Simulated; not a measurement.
# CH4BOSb: single points with varied inputs

Aim: run CH4BOSb under a spread of inputs, and see what each costs and gives.

Method: the settings change from run to run; program: unnamed code, Gaussian basis.

**1. The molecule**

An earlier PBE0-D4 in a triple-zeta def2 set relaxation fixed the geometry. Sb takes a core potential in def2 sets; no spin-orbit term is included.

8 atoms, charge 0, spin multiplicity 1.

Atoms are counted from 1 here; the program's logs count them from 0.

Bond lengths: O1–Sb2 2.362 Å, O1–B3 1.450 Å, O1–H5 0.963 Å, Sb2–B3 2.367 Å, Sb2–C4 2.221 Å, B3–C4 1.530 Å, B3–H6 1.192 Å, C4–H7 1.086 Å, C4–H8 1.088 Å. Angles: Sb2–O1–B3 72.3°, Sb2–O1–H5 116.8°, B3–O1–H5 112.0°, O1–Sb2–B3 35.7°, O1–Sb2–C4 63.8°, B3–Sb2–C4 38.8°, O1–B3–Sb2 72.0°, O1–B3–C4 109.0°, O1–B3–H6 119.7°, Sb2–B3–C4 65.4°, Sb2–B3–H6 127.4°, C4–B3–H6 131.3°, Sb2–C4–B3 75.8°, Sb2–C4–H7 109.3°, Sb2–C4–H8 113.8°, B3–C4–H7 122.0°, B3–C4–H8 116.3°, H7–C4–H8 113.3°.

**2. SVWN5/def2-TZVPP**

Set apart from the defaults: charge +1, multiplicity 2, finite nuclei, the search for lower states set to light.

in.yaml reads:

```yaml
crystal:
  periodic: [false, false, false]
  atoms:
    - {symbol: O, position_ang: [-0.094483, 1.131450, -0.863115]}
    - {symbol: Sb, position_ang: [-1.773386, -0.459920, -0.384646]}
    - {symbol: B, position_ang: [0.291509, 0.434914, 0.348796]}
    - {symbol: C, position_ang: [0.312279, -1.069839, 0.072583]}
    - {symbol: H, position_ang: [-0.310824, 2.054758, -0.694543]}
    - {symbol: H, position_ang: [0.499218, 1.054810, 1.345383]}
    - {symbol: H, position_ang: [0.768197, -1.484637, -0.821335]}
    - {symbol: H, position_ang: [0.399590, -1.718637, 0.941077]}
basis:
  gaussian: {orbitals: def2-TZVPP, nuclear_model: gaussian}
total_charge: 1
magnetization: {spin_polarized: true, initial_magnetization: 1}
hamiltonian: {xc: {name: SVWN5}}
scf: {lower_state_search: light}
```

The run is started by

```sh
$ dft run in.yaml --threads 2 --pin off --events-out ev --progress --plain --max-ram 4352MiB
```

What it wrote:

```text
Functional definition: SVWN5
  name "SVWN5"
  cite "Dirac, Proc. Camb. Phil. Soc. 26, 376 (1930) doi:10.1017/S0305004100016108"
  cite "Slater, Phys. Rev. 81, 385 (1951) doi:10.1103/PhysRev.81.385"
  cite "Vosko, Wilk & Nusair, Can. J. Phys. 58, 1200 (1980) doi:10.1139/p80-159"
  exchange = slater_x
  correlation = vwn5_c
1119 factors; their error is unknown
mean field evaluation 1: about -10273.0121 eV, gradient 9.5e1 eV
mean field evaluation 2: about -9888.3655 eV, gradient 2.4e2 eV
mean field evaluation 4: about -10296.6215 eV, gradient 6.5e1 eV
mean field evaluation 8: about -10315.3085 eV, gradient 4.6e-1 eV
mean field evaluation 16: about -10315.2907 eV, gradient 1.7e-3 eV
mean field -10315.29073482 eV, -379.0799425493 hartree, gradient 2.8e-5 eV, S^2 0.751702; 0 other end points of the search recorded, 0 dependent functions left out
reference -10315.29077402 eV, -379.0799439899 hartree; 23, 22 occupied and 176, 177 virtual orbitals, 1119 factors
Total energy: -10315.29077402 eV, -379.0799439899 hartree
```

It took 2.6 s on 2 threads of Arm Neoverse V1, shared host.

⟨S²⟩ 0.752.

**3. wB97/def2-mTZVPP**

Options: coordinates scaled by 0.96.

in.yaml reads:

```yaml
crystal:
  periodic: [false, false, false]
  atoms:
    - {symbol: O, position_ang: [-0.090704, 1.086192, -0.828591]}
    - {symbol: Sb, position_ang: [-1.702450, -0.441523, -0.369260]}
    - {symbol: B, position_ang: [0.279849, 0.417518, 0.334844]}
    - {symbol: C, position_ang: [0.299787, -1.027046, 0.069679]}
    - {symbol: H, position_ang: [-0.298391, 1.972567, -0.666761]}
    - {symbol: H, position_ang: [0.479249, 1.012618, 1.291568]}
    - {symbol: H, position_ang: [0.737469, -1.425251, -0.788482]}
    - {symbol: H, position_ang: [0.383607, -1.649891, 0.903434]}
basis:
  gaussian: {orbitals: def2-mTZVPP}
hamiltonian: {xc: {name: wB97}}
```

Launched as before.

What it wrote:

```text
Functional definition: wB97
  name "wB97"
  cite "Chai & Head-Gordon, J. Chem. Phys. 128, 084106 (2008) doi:10.1063/1.2834918"
  cite "Becke, J. Chem. Phys. 107, 8554 (1997) doi:10.1063/1.475007"
  parameter omega = 0.4/bohr
  parameter cx1 = 1.13116
  parameter cx2 = -2.74915
  parameter cx3 = 12.0900
  parameter cx4 = -5.71642
  parameter css1 = -2.55352
  parameter css2 = 11.8926
  parameter css3 = -26.9452
  parameter css4 = 17.0927
  parameter cos1 = 3.99051
  parameter cos2 = -17.0066
  parameter cos3 = 1.07292
  parameter cos4 = 8.88211
  # The coefficients of nought are those of the uniform gas.
  exchange = spin_sum(e_x_unif_sr(omega)*poly(b97_u_x, 1, cx1, cx2, cx3, cx4)) + exact_x_lr(omega)
  correlation = spin_sum(e_c_pw_same_spin*poly(b97_u_same, 1, css1, css2, css3, css4))
      + integral(e_c_pw_opposite_spin*poly(b97_u_opposite, 1, cos1, cos2, cos3, cos4))
1113 factors; their error is unknown
389 factors; integrals over basis functions are off by at most 5.0e-5 eV
mean field evaluation 1: about -10358.2788 eV, gradient 5.3e1 eV
mean field evaluation 2: about -10357.9232 eV, gradient 5.6e1 eV
mean field evaluation 4: about -10364.0709 eV, gradient 3.3e0 eV
mean field evaluation 8: about -10364.0962 eV, gradient 1.6e-1 eV
mean field evaluation 16: about -10364.0808 eV, gradient 1.1e-3 eV
mean field -10364.08077668 eV, -380.8729435166 hartree, gradient 3.0e-5 eV, S^2 0.000000; 0 other end points of the search recorded, 0 dependent functions left out
reference -10364.08076621 eV, -380.8729431319 hartree; 23, 23 occupied and 95, 95 virtual orbitals, 1113 factors
Total energy: -10364.08076621 eV, -380.8729431319 hartree
```

Wall time 6 s (2 threads of Arm Neoverse V1, shared host).

**4. PBEsol/def2-TZVPP**

This run has multiplicity 3, D3(BJ) dispersion, the search for lower states set to light.

in.yaml reads:

```yaml
crystal:
  periodic: [false, false, false]
  atoms:
    - {symbol: O, position_ang: [-0.094483, 1.131450, -0.863115]}
    - {symbol: Sb, position_ang: [-1.773386, -0.459920, -0.384646]}
    - {symbol: B, position_ang: [0.291509, 0.434914, 0.348796]}
    - {symbol: C, position_ang: [0.312279, -1.069839, 0.072583]}
    - {symbol: H, position_ang: [-0.310824, 2.054758, -0.694543]}
    - {symbol: H, position_ang: [0.499218, 1.054810, 1.345383]}
    - {symbol: H, position_ang: [0.768197, -1.484637, -0.821335]}
    - {symbol: H, position_ang: [0.399590, -1.718637, 0.941077]}
basis:
  gaussian: {orbitals: def2-TZVPP}
magnetization: {spin_polarized: true, initial_magnetization: 2}
hamiltonian: {xc: {name: PBEsol}, dispersion: d3bj}
scf: {lower_state_search: light}
```

Same command.

What it wrote:

```text
Functional definition: PBEsol
  name "PBEsol"
  cite "Perdew et al., Phys. Rev. Lett. 100, 136406 (2008) doi:10.1103/PhysRevLett.100.136406"
  cite "Perdew, Burke & Ernzerhof, Phys. Rev. Lett. 77, 3865 (1996) doi:10.1103/PhysRevLett.77.3865"
  parent pbesol
  exchange = pbesol_x
  correlation = pbesol_c
1119 factors; their error is unknown
mean field evaluation 1: about -10317.9722 eV, gradient 6.4e1 eV
mean field evaluation 2: about -10171.7844 eV, gradient 1.6e2 eV
mean field evaluation 4: about -10335.0390 eV, gradient 2.3e1 eV
mean field evaluation 8: about -10337.3794 eV, gradient 1.9e-1 eV
mean field evaluation 16: about -10337.3623 eV, gradient 5.6e-3 eV
mean field -10337.36229227 eV, -379.8910573253 hartree, gradient 6.4e-6 eV, S^2 2.004321; 0 other end points of the search recorded, 0 dependent functions left out
reference -10337.36233705 eV, -379.8910589708 hartree; 24, 22 occupied and 175, 177 virtual orbitals, 1119 factors
Total energy: -10337.43215816 eV, -379.8936248490 hartree
```

Run time: 5 s. Hardware: 2 threads of Arm Neoverse V1, shared host.

⟨S²⟩ 2.004.

**5. B97M-V/def2-SVPD**

Set apart from the defaults: the search for lower states set to off.

in.yaml, as its differences from that of step 4:

```diff
@@ -12,5 +12,5 @@
 basis:
-  gaussian: {orbitals: def2-TZVPP}
-magnetization: {spin_polarized: true, initial_magnetization: 2}
-hamiltonian: {xc: {name: PBEsol}, dispersion: d3bj}
-scf: {lower_state_search: light}
+  gaussian: {orbitals: def2-SVPD}
+hamiltonian: {xc: {name: B97M-V}}
+scf: {lower_state_search: off}
+output: {forces: true}
```

Same command.

What it wrote:

```text
Functional definition: B97M-V
  name "B97M-V"
  cite "Mardirossian & Head-Gordon, J. Chem. Phys. 142, 074111 (2015) doi:10.1063/1.4907719"
  cite "Becke, J. Chem. Phys. 107, 8554 (1997) doi:10.1063/1.475007"
  cite "Vydrov & Van Voorhis, J. Chem. Phys. 133, 244103 (2010) doi:10.1063/1.3521275"
  # Of w^i u^j: cxij and so on, Table III.
  parameter cx00 = 1.000
  parameter cx01 = 1.308
  parameter cx02 = 1.901
  parameter cx10 = 0.416
  parameter cx11 = 3.070
  parameter css00 = 1.000
  parameter css02 = -1.855
  parameter css10 = -5.668
  parameter css32 = -20.497
  parameter css42 = -20.364
  parameter cos00 = 1.000
  parameter cos01 = 1.573
  parameter cos03 = -6.298
  parameter cos10 = 2.535
  parameter cos32 = -6.427
  parameter b = 6.0
  parameter c = 0.01
  gx(w, u) = cx00 + cx01*u + cx02*u^2 + (cx10 + cx11*u)*w
  gss(w, u) = css00 + css02*u^2 + css10*w + (css32*w^3 + css42*w^4)*u^2
  gos(w, u) = cos00 + cos01*u + cos03*u^3 + cos10*w + cos32*w^3*u^2
  exchange = spin_sum(e_x_unif_s*gx(b97_w, b97_u_x))
  correlation = spin_sum(e_c_pw_mod_same_spin*gss(b97_w, b97_u_same))
      + integral(e_c_pw_mod_opposite_spin*gos(b97_w_opposite, b97_u_opposite)) + vv10(b, c)
these checks for a lower state are left out or cut short: stability, starts, cluster_reference, orbital_swaps, neighbouring_geometries, increment
1133 factors; their error is unknown
mean field evaluation 1: about -10342.1411 eV, gradient 7.9e1 eV
mean field evaluation 2: about -10181.7776 eV, gradient 2.2e2 eV
mean field evaluation 4: about -10358.9357 eV, gradient 1.5e1 eV
mean field evaluation 8: about -10359.5793 eV, gradient 9.3e-2 eV
mean field evaluation 16: about -10359.5485 eV, gradient 9.1e-4 eV
mean field -10359.54847544 eV, -380.7063845183 hartree, gradient 8.6e-6 eV, S^2 0.000000; 0 other end points of the search recorded, 0 dependent functions left out
the calculation of the forces begins
reference -10359.54854022 eV, -380.7063868988 hartree; 23, 23 occupied and 104, 104 virtual orbitals, 1133 factors
Total energy: -10359.54854022 eV, -380.7063868988 hartree
Atom 0 at    -0.094483     1.131450    -0.863115 Å, force     0.085134     0.282411    -0.097954 eV/Å
Atom 1 at    -1.773386    -0.459920    -0.384646 Å, force    -0.449656    -0.063251    -0.003221 eV/Å
Atom 2 at     0.291509     0.434914     0.348796 Å, force     0.017833    -0.104076     0.097159 eV/Å
Atom 3 at     0.312279    -1.069839     0.072583 Å, force     0.106228     0.030359    -0.025465 eV/Å
Atom 4 at    -0.310824     2.054758    -0.694543 Å, force     0.038507    -0.077711    -0.056698 eV/Å
Atom 5 at     0.499218     1.054810     1.345383 Å, force     0.030939     0.084529     0.077648 eV/Å
Atom 6 at     0.768197    -1.484637    -0.821335 Å, force     0.130373    -0.066587    -0.096795 eV/Å
Atom 7 at     0.399590    -1.718637     0.941077 Å, force     0.040641    -0.085673     0.105326 eV/Å
Dipole moment:    -0.043642     0.173943    -0.032991 e Å
Checks for a lower state left out: stability, starts, cluster_reference, orbital_swaps, neighbouring_geometries, increment
```

Run time: 6.5 s. Hardware: 2 threads of Arm Neoverse V1, shared host.

Largest force 0.454 eV/Å, dipole 0.88 D.

**6. MP2/def2-TZVPP**

Set apart from the defaults: correlated electrons set to all.

in.yaml, as its differences from that of step 5:

```diff
@@ -12,5 +12,4 @@
 basis:
-  gaussian: {orbitals: def2-SVPD}
-hamiltonian: {xc: {name: B97M-V}}
-scf: {lower_state_search: off}
-output: {forces: true}
+  gaussian: {orbitals: def2-TZVPP}
+hamiltonian: {xc: {name: HF}}
+correlation: {method: mp2, electrons: all}
```

Launched as before.

What it wrote:

```text
Functional definition: HF
  name "HF"
  cite "Fock, Z. Phys. 61, 126 (1930) doi:10.1007/BF01340294"
  parent pbe
  exchange = exact_x
  correlation = 0
1355 factors; integrals over basis functions are off by at most 9.8e-4 eV
mean field evaluation 1: about -10309.9066 eV, gradient 4.2e1 eV
mean field evaluation 2: about -10310.1303 eV, gradient 4.2e1 eV
mean field evaluation 4: about -10314.4202 eV, gradient 4.1e0 eV
mean field evaluation 8: about -10314.5134 eV, gradient 4.9e-1 eV
mean field evaluation 16: about -10314.5184 eV, gradient 2.9e-6 eV
mean field -10314.51841642 eV, -379.0515603719 hartree, gradient 2.9e-6 eV, S^2 0.000000; 0 other end points of the search recorded, 0 dependent functions left out; unrestricted orbitals would lower it
reference -10314.51841642 eV, -379.0515603719 hartree; 23, 23 occupied and 176, 176 virtual orbitals, 1355 factors
second order -26.50701809 eV of doubles, -0.00000000 eV of singles
Total energy: -10341.02543451 eV, -380.0256753195 hartree
```

Run time: 6 s. Hardware: 2 threads of Arm Neoverse V1, shared host; peak memory 0.46 GiB.

**7. PBE-QIDH/def2-SVP**

Set apart from the defaults: a point charge of 2.00 e beside it.

in.yaml, as its differences from that of step 6:

```diff
@@ -12,4 +12,4 @@
 basis:
-  gaussian: {orbitals: def2-TZVPP}
-hamiltonian: {xc: {name: HF}}
-correlation: {method: mp2, electrons: all}
+  gaussian: {orbitals: def2-SVP, point_charges: [{charge: 2.00, position_ang: [5.134, -0.748, 0.062]}]}
+hamiltonian: {xc: {name: PBE-QIDH}}
+output: {forces: true}
```

The command is unchanged.

What it wrote:

```text
Functional definition: PBE-QIDH
  name "PBE-QIDH"
  cite "Brémond, Sancho-García, Pérez-Jiménez & Adamo, J. Chem. Phys. 141, 031101 (2014) doi:10.1063/1.4890314"
  cite "Perdew, Burke & Ernzerhof, Phys. Rev. Lett. 77, 3865 (1996) doi:10.1103/PhysRevLett.77.3865"
  parameter a = 3^(-1/3)
  parameter c = 1/3
  exchange = (1 - a)*pbe_x + a*exact_x
  correlation = (1 - c)*pbe_c + c*(mp2_os + mp2_ss)
959 factors; integrals over basis functions are off by at most 1.1e-3 eV
mean field evaluation 1: about -10334.1460 eV, gradient 5.0e1 eV
mean field evaluation 2: about -10334.2424 eV, gradient 4.9e1 eV
mean field evaluation 4: about -10341.1896 eV, gradient 4.0e0 eV
mean field evaluation 8: about -10341.2821 eV, gradient 6.0e-1 eV
mean field evaluation 16: about -10341.2883 eV, gradient 3.0e-3 eV
mean field -10341.28833229 eV, -380.0353366346 hartree, gradient 8.3e-6 eV, S^2 0.000000; 0 other end points of the search recorded, 0 dependent functions left out; unrestricted orbitals would lower it
7 core orbitals not correlated: weight in the atoms' cores, before any rotation towards them, 1.000 or more for the frozen orbitals, at most 0.000 for the correlated occupied ones
reference -10341.28834228 eV, -380.0353370019 hartree; 16, 16 occupied and 65, 65 virtual orbitals, 959 factors
second order -16.29549403 eV of doubles, -0.00000000 eV of singles
the calculation of the forces begins
Total energy: -10346.72017363 eV, -380.2349531220 hartree
Atom 0 at    -0.094483     1.131450    -0.863115 Å, force     0.396507    -0.044504     0.044516 eV/Å
Atom 1 at    -1.773386    -0.459920    -0.384646 Å, force    -0.195751     0.032989     0.140414 eV/Å
Atom 2 at     0.291509     0.434914     0.348796 Å, force    -0.534887     0.256213    -0.189082 eV/Å
Atom 3 at     0.312279    -1.069839     0.072583 Å, force     0.559501     0.005341    -0.094407 eV/Å
Atom 4 at    -0.310824     2.054758    -0.694543 Å, force    -0.093134     0.018021    -0.033919 eV/Å
Atom 5 at     0.499218     1.054810     1.345383 Å, force     0.153000     0.120844     0.208820 eV/Å
Atom 6 at     0.768197    -1.484637    -0.821335 Å, force     0.065543    -0.198334    -0.274332 eV/Å
Atom 7 at     0.399590    -1.718637     0.941077 Å, force    -0.077891    -0.205330     0.183578 eV/Å
Dipole moment:    -0.686769     0.222370    -0.083380 e Å
```

Wall time 6 s (2 threads of Arm Neoverse V1, shared host).

Largest force 0.622 eV/Å, dipole 3.49 D.

(Continued in part 2 of 2.)
